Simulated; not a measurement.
**GePt3: element swaps in one structure**

Aim: put other elements on the sites of GePt3 (Ge → Ga), relax each crystal within the symmetry of the start, and see how size, gap and stability follow.

Program: an electronic-structure code. Level of theory: DFT r2SCAN, scalar-relativistic, plane waves, PAW. These are calculated values, not measurements.

1 further run of the same task is left out (set aside as unsound or not needed). Runs told in other sessions of the task aren't counted.

### Step 1. The system as given

Symmetry: C2/m, No. 12, monoclinic system. The conventional cell has a = 7.867 Å, b = 7.892 Å, c = 5.478 Å, α = 90.00°, β = 133.69°, γ = 90.00°. Around Ge (site symmetry m) lie 6 Pt at 2.43 to 2.60 Å. Pt (site symmetry 2) is surrounded by 2 Ge at 2.54 Å and 8 Pt at 2.79 to 2.88 Å. Pt (site symmetry m) is surrounded by 2 Ge at 2.43 to 2.60 Å and 8 Pt at 2.79 to 2.88 Å. Pt (site symmetry 2) has 2 Ge at 2.51 Å and 8 Pt at 2.80 to 2.88 Å in its first shell of neighbours.

As a file:

```xyz
8
Lattice="3.9631 -3.9461 0.0694 3.9631 3.9461 0.0694 -3.8841 0.0000 3.8632" Properties=species:S:1:pos:R:3 pbc="T T T"
Ge    0.2648    0.0000    1.9611
Ge    3.7772    0.0000    2.0408
Pt    2.0210    1.8342    2.0010
Pt    2.0210   -1.8342    2.0010
Pt    5.4958    0.0000    0.3190
Pt   -1.4538    0.0000    3.6830
Pt    3.9631   -2.4091    0.0694
Pt    3.9631    2.4091    0.0694
```

It goes back to an entry of the Materials Project, which need not be the stable form.

It is the result of an earlier relaxation at this level (volume 15.37 Å³/atom; gap on the mesh: none (metal)).

### Step 2. The substitution Ge → Ga

The start of GaPt3: fractional positions of relaxed GePt3, cell scaled by 1.003, a guess from tabulated radii.

### Step 3. A first look at the start (GaPt3)

Contents of input.yaml:

```yaml
crystal:
  lattice:
    - [3.9731475983, -3.9561380028, 0.0695922255]
    - [3.9731475983, 3.9561380028, 0.0695922255]
    - [-3.8939999517, 0.0, 3.8729915195]
  atoms:
    - { symbol: Ga, position: [0.2772987173, 0.2772987173, 0.4976894193] }
    - { symbol: Ga, position: [0.7227012827, 0.7227012827, 0.5023105807] }
    - { symbol: Pt, position: [0.2675941505, 0.7324058495, 0.5] }
    - { symbol: Pt, position: [0.7324058495, 0.2675941505, 0.5] }
    - { symbol: Pt, position: [0.7211428719, 0.7211428719, 0.056648329] }
    - { symbol: Pt, position: [0.2788571281, 0.2788571281, 0.943351671] }
    - { symbol: Pt, position: [0.8052474229, 0.1947525771, 0.0] }
    - { symbol: Pt, position: [0.1947525771, 0.8052474229, 0.0] }
basis:
  ecutwfc: 500
kpoints:
  mp_grid: { grid: [4, 4, 4] }
hamiltonian:
  xc: r2scan
scf:
  occupations: { method: gaussian, width: 0.1 }
output:
  forces: true
  stress: true
  eigenvalues: true
```

Started as:

```
$ dft run input.yaml --threads 2 --pin off --max-ram 5120MiB --backend cpu --events-out ev --progress --plain --runs-dir out
```

Standard output, cut to the lines that bear on the results:

```text
Warning: RAYON_NUM_THREADS=2 ignored (pool sized by the plan → 2); use --threads N
[...]
Pseudopotentials: kind: paw
Pseudopotential: Ga, paw, valence charge 13, recommended cutoff 500 eV (meta_gga), Ga.paw
Pseudopotential: Pt, paw, valence charge 18, recommended cutoff 500 eV (meta_gga), Pt.paw
Functional definition: r2SCAN
[...]
Crystal: 8 atoms, lattice volume = 123.898 Å³
Basis set: ecut = 500 eV, 3149 PW (Γ), exchange–correlation on 180×180×180 points (64 copies of the dense FFT grid, shifted against one another)
Bands: 81, of which v1, the nominal top of the filled ones, is band 67 counted from 1 (66 counted from 0)
Symmetry: 4 space group operations
[...]
Entropy (-TS):   -0.020457 eV (-2.557 meV/atom)
Fermi energy:    19.502504 eV
[...]
--- Forces (eV/Å), atoms counted from 1 ---
  atom   1  Ga    -0.13018007     0.00000000     0.02068396
  atom   2  Ga     0.13018007     0.00000000    -0.02068396
  atom   3  Pt     0.00000000     0.65967641     0.00000000
  atom   4  Pt     0.00000000    -0.65967641     0.00000000
  atom   5  Pt     0.51193055     0.00000000    -0.46901466
  atom   6  Pt    -0.51193055     0.00000000     0.46901466
  atom   7  Pt     0.00000000     0.46548909     0.00000000
  atom   8  Pt     0.00000000    -0.46548909     0.00000000
[...]
--- Stress (GPa, compression-positive) ---
       -4.109462       0.000000      -1.850393
        0.000000      -4.710357       0.000000
       -1.850394       0.000000      -2.990025
  P = ⅓ Tr σ = -3.9366 GPa (-39.366 kbar)
--- Band table (eV; the first three rows and the last of 24) ---
[...]
```

It took 6.7 s on 2 threads of AMD EPYC 9R45 (Zen 5), shared host; peak memory 0.99 GiB.

Read-out: pressure -3.9 GPa, largest force 0.69 eV/Å, gap on this mesh none (metal). With stress or forces this large, a rough relaxation on a coarse mesh goes ahead of the careful one.

[end of part 1 of 3]
